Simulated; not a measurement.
**AlGaPH (singlet): from a generated start to a stationary point**

Aim: relax a generated start of AlGaPH (singlet) and see which bonds hold.

Method: RKS PBE0/def2-TZVP; program: unnamed code, Gaussian basis.

## Step 1: The system as given

4 atoms, charge 0, spin multiplicity 1.

Atoms are counted from 1 here; the program's logs count them from 0.

Bond lengths: Ga1–P3 2.465 Å, Al2–P3 2.178 Å, Al2–H4 1.612 Å. Angles: P3–Al2–H4 176.1°, Ga1–P3–Al2 98.1°.

The start was built by rule and, where that kept it together, relaxed with GFN2-xTB. Sticks and bond lists go by distance. No spin-orbit coupling is included. 

## Step 2: Relaxation

Input file in.yaml:

```yaml
crystal:
  periodic: [false, false, false]
  atoms:
    - {symbol: Ga, position_ang: [-0.372880, -1.235402, -0.007185]}
    - {symbol: Al, position_ang: [-0.321849, 2.276142, 0.012800]}
    - {symbol: P, position_ang: [1.168640, 0.688389, 0.004420]}
    - {symbol: H, position_ang: [-1.502974, 3.373320, 0.018525]}
basis:
  gaussian: {orbitals: def2-TZVP}
hamiltonian: {xc: pbe0}
relax: {f_tol: 0.004, max_steps: 80}
```

Command:

```bash
$ dft run in.yaml --threads 1 --pin off --events-out ev --progress --plain --max-ram 2176MiB
```

The log of the run:

```text
Functional definition: PBE0
  name "PBE0"
  cite "Adamo & Barone, J. Chem. Phys. 110, 6158 (1999) doi:10.1063/1.478522"
  cite "Perdew, Burke & Ernzerhof, Phys. Rev. Lett. 77, 3865 (1996) doi:10.1103/PhysRevLett.77.3865"
  parent pbe
  parameter a = 0.25
  parameter kappa = 0.804
  parameter beta = 0.06672455060314922
  exchange = (1 - a)*pbe_x(kappa = kappa, mu = beta*pi^2/3) + a*exact_x
  correlation = pbe_c(beta = beta)
1018 factors; their error is unknown
mean field evaluation 1: about -68262.6070 eV, gradient 3.3e1 eV
mean field evaluation 2: about -68246.6887 eV, gradient 6.8e1 eV
mean field evaluation 4: about -68266.1535 eV, gradient 6.0e0 eV
mean field evaluation 8: about -68266.4656 eV, gradient 1.2e-1 eV
mean field evaluation 16: about -68266.4656 eV, gradient 2.3e-5 eV
mean field -68266.46562219 eV, -2508.7463389430 hartree, gradient 2.3e-5 eV, S^2 0.000000; 0 other end points of the search recorded, 0 dependent functions left out
the calculation of the forces begins
reference -68266.46564845 eV, -2508.7463399081 hartree; 30, 30 occupied and 98, 98 virtual orbitals, 1018 factors
relax step   1: F+E_penalty+E_count = -68266.46562219 eV  Δ(F+E_penalty+E_count) = +0.000e0 eV  max|allowed force component| = 1.024e0 eV/Å  Δτ_max = 0.0000 Å  (29 SCF iters, accepted)
these checks for a lower state are left out or cut short: starts, cluster_reference, orbital_swaps, neighbouring_geometries, increment
1018 factors; their error is unknown
mean field -68266.56486912 eV, -2508.7499862004 hartree, gradient 2.3e-5 eV, S^2 0.000000; 0 other end points of the search recorded, 0 dependent functions left out
the calculation of the forces begins
reference -68266.56489504 eV, -2508.7499871532 hartree; 30, 30 occupied and 98, 98 virtual orbitals, 1018 factors
relax step   2: F+E_penalty+E_count = -68266.56486912 eV  Δ(F+E_penalty+E_count) = -9.925e-2 eV  max|allowed force component| = 1.392e-1 eV/Å  Δτ_max = 0.1600 Å  (34 SCF iters, accepted)
these checks for a lower state are left out or cut short: starts, cluster_reference, orbital_swaps, neighbouring_geometries, increment
1018 factors; their error is unknown
mean field -68266.56710139 eV, -2508.7500682351 hartree, gradient 6.5e-5 eV, S^2 0.000000; 0 other end points of the search recorded, 0 dependent functions left out
the calculation of the forces begins
reference -68266.56712734 eV, -2508.7500691887 hartree; 30, 30 occupied and 98, 98 virtual orbitals, 1018 factors
relax step   3: F+E_penalty+E_count = -68266.56710139 eV  Δ(F+E_penalty+E_count) = -2.232e-3 eV  max|allowed force component| = 1.903e-2 eV/Å  Δτ_max = 0.0183 Å  (31 SCF iters, accepted)
these checks for a lower state are left out or cut short: starts, cluster_reference, orbital_swaps, neighbouring_geometries, increment
1018 factors; their error is unknown
mean field evaluation 32: about -68266.3567 eV, gradient 7.6e-1 eV
mean field -68266.56756762 eV, -2508.7500853687 hartree, gradient 6.4e-5 eV, S^2 0.000000; 0 other end points of the search recorded, 0 dependent functions left out
the calculation of the forces begins
reference -68266.56759360 eV, -2508.7500863234 hartree; 30, 30 occupied and 98, 98 virtual orbitals, 1018 factors
relax step   4: F+E_penalty+E_count = -68266.56756762 eV  Δ(F+E_penalty+E_count) = -4.662e-4 eV  max|allowed force component| = 1.111e-2 eV/Å  Δτ_max = 0.0194 Å  (31 SCF iters, accepted)
these checks for a lower state are left out or cut short: starts, cluster_reference, orbital_swaps, neighbouring_geometries, increment
1018 factors; their error is unknown
mean field -68266.56706898 eV, -2508.7500670440 hartree, gradient 6.4e-5 eV, S^2 0.000000; 0 other end points of the search recorded, 0 dependent functions left out
the calculation of the forces begins
reference -68266.56709500 eV, -2508.7500680003 hartree; 30, 30 occupied and 98, 98 virtual orbitals, 1018 factors
relax step   5: F+E_penalty+E_count = -68266.56706898 eV  Δ(F+E_penalty+E_count) = +4.986e-4 eV  max|allowed force component| = 4.451e-2 eV/Å  Δτ_max = 0.0259 Å  (30 SCF iters, rejected (line search))
these checks for a lower state are left out or cut short: starts, cluster_reference, orbital_swaps, neighbouring_geometries, increment
1018 factors; their error is unknown
mean field -68266.56769114 eV, -2508.7500899080 hartree, gradient 6.9e-5 eV, S^2 0.000000; 0 other end points of the search recorded, 0 dependent functions left out
the calculation of the forces begins
reference -68266.56771714 eV, -2508.7500908635 hartree; 30, 30 occupied and 98, 98 virtual orbitals, 1018 factors
relax step   6: F+E_penalty+E_count = -68266.56769114 eV  Δ(F+E_penalty+E_count) = -1.235e-4 eV  max|allowed force component| = 1.433e-3 eV/Å  Δτ_max = 0.0106 Å  (30 SCF iters, accepted)
1018 factors; their error is unknown
mean field evaluation 64: about -68266.5677 eV, gradient 2.1e-4 eV
mean field -68266.56769114 eV, -2508.7500899080 hartree, gradient 6.9e-5 eV, S^2 0.000000; 1 other end points of the search recorded, 0 dependent functions left out
the calculation of the forces begins
reference -68266.56771715 eV, -2508.7500908635 hartree; 30, 30 occupied and 98, 98 virtual orbitals, 1018 factors
Total energy: -68266.56771715 eV, -2508.7500908635 hartree
Atom 0 at    -0.363847    -1.117530    -0.006511 Å, force     0.000772    -0.001433    -0.000008 eV/Å
Atom 1 at    -0.368560     2.176433     0.012213 Å, force    -0.001120     0.000734     0.000004 eV/Å
Atom 2 at     1.145733     0.709355     0.004529 Å, force    -0.000138    -0.000395    -0.000002 eV/Å
Atom 3 at    -1.442389     3.334192     0.018329 Å, force     0.000486     0.001093     0.000006 eV/Å
Dipole moment:    -0.425883     0.305618     0.001553 e Å
```

Wall time 23 s (1 thread of Intel Xeon Platinum 8488C, shared host); peak memory 0.29 GiB.

Along the way:

| step | energy from step 1 (eV) | largest force component (eV/Å) |
| --- | --- | --- |
| 1 | 0.0000 | 1.0242 |
| 2 | -0.0992 | 0.1392 |
| 3 | -0.1015 | 0.0190 |
| 4 | -0.1019 | 0.0111 |
| 5 | -0.1014 | 0.0445 |
| 6 | -0.1021 | 0.0014 |

Close pairs (by a distance rule), those that changed most:

| bond | before (Å) | after (Å) | change (Å) |
| --- | --- | --- | --- |
| Ga1–P3 | 2.465 | 2.370 | -0.095 |
| Al2–P3 | 2.178 | 2.108 | -0.069 |
| Al2–H4 | 1.612 | 1.579 | -0.033 |

Mulliken charges at the end point, from the report:

| atom | value (e) |
| --- | --- |
| Ga1 | 0.12 |
| Al2 | 0.21 |
| P3 | -0.30 |
| H4 | -0.03 |

At the end: Bond lengths: Ga1–P3 2.370 Å, Al2–P3 2.108 Å, Al2–H4 1.579 Å. Angles: P3–Al2–H4 176.9°, Ga1–P3–Al2 94.5°.

## Step 3: Summary of results

```
                  quantity           value
                     steps               6
             energy gained        0.102 eV
shift from the start (rms)         0.090 Å
              total energy  -68266.5677 eV
             dipole moment          2.52 D
```

In words: The bonds of the start are those of the end. Ga1–P3 went from 2.465 to 2.370 Å. No vibrations were run, so this is a stationary point, not a proven minimum, and this spin need not be the ground state's.
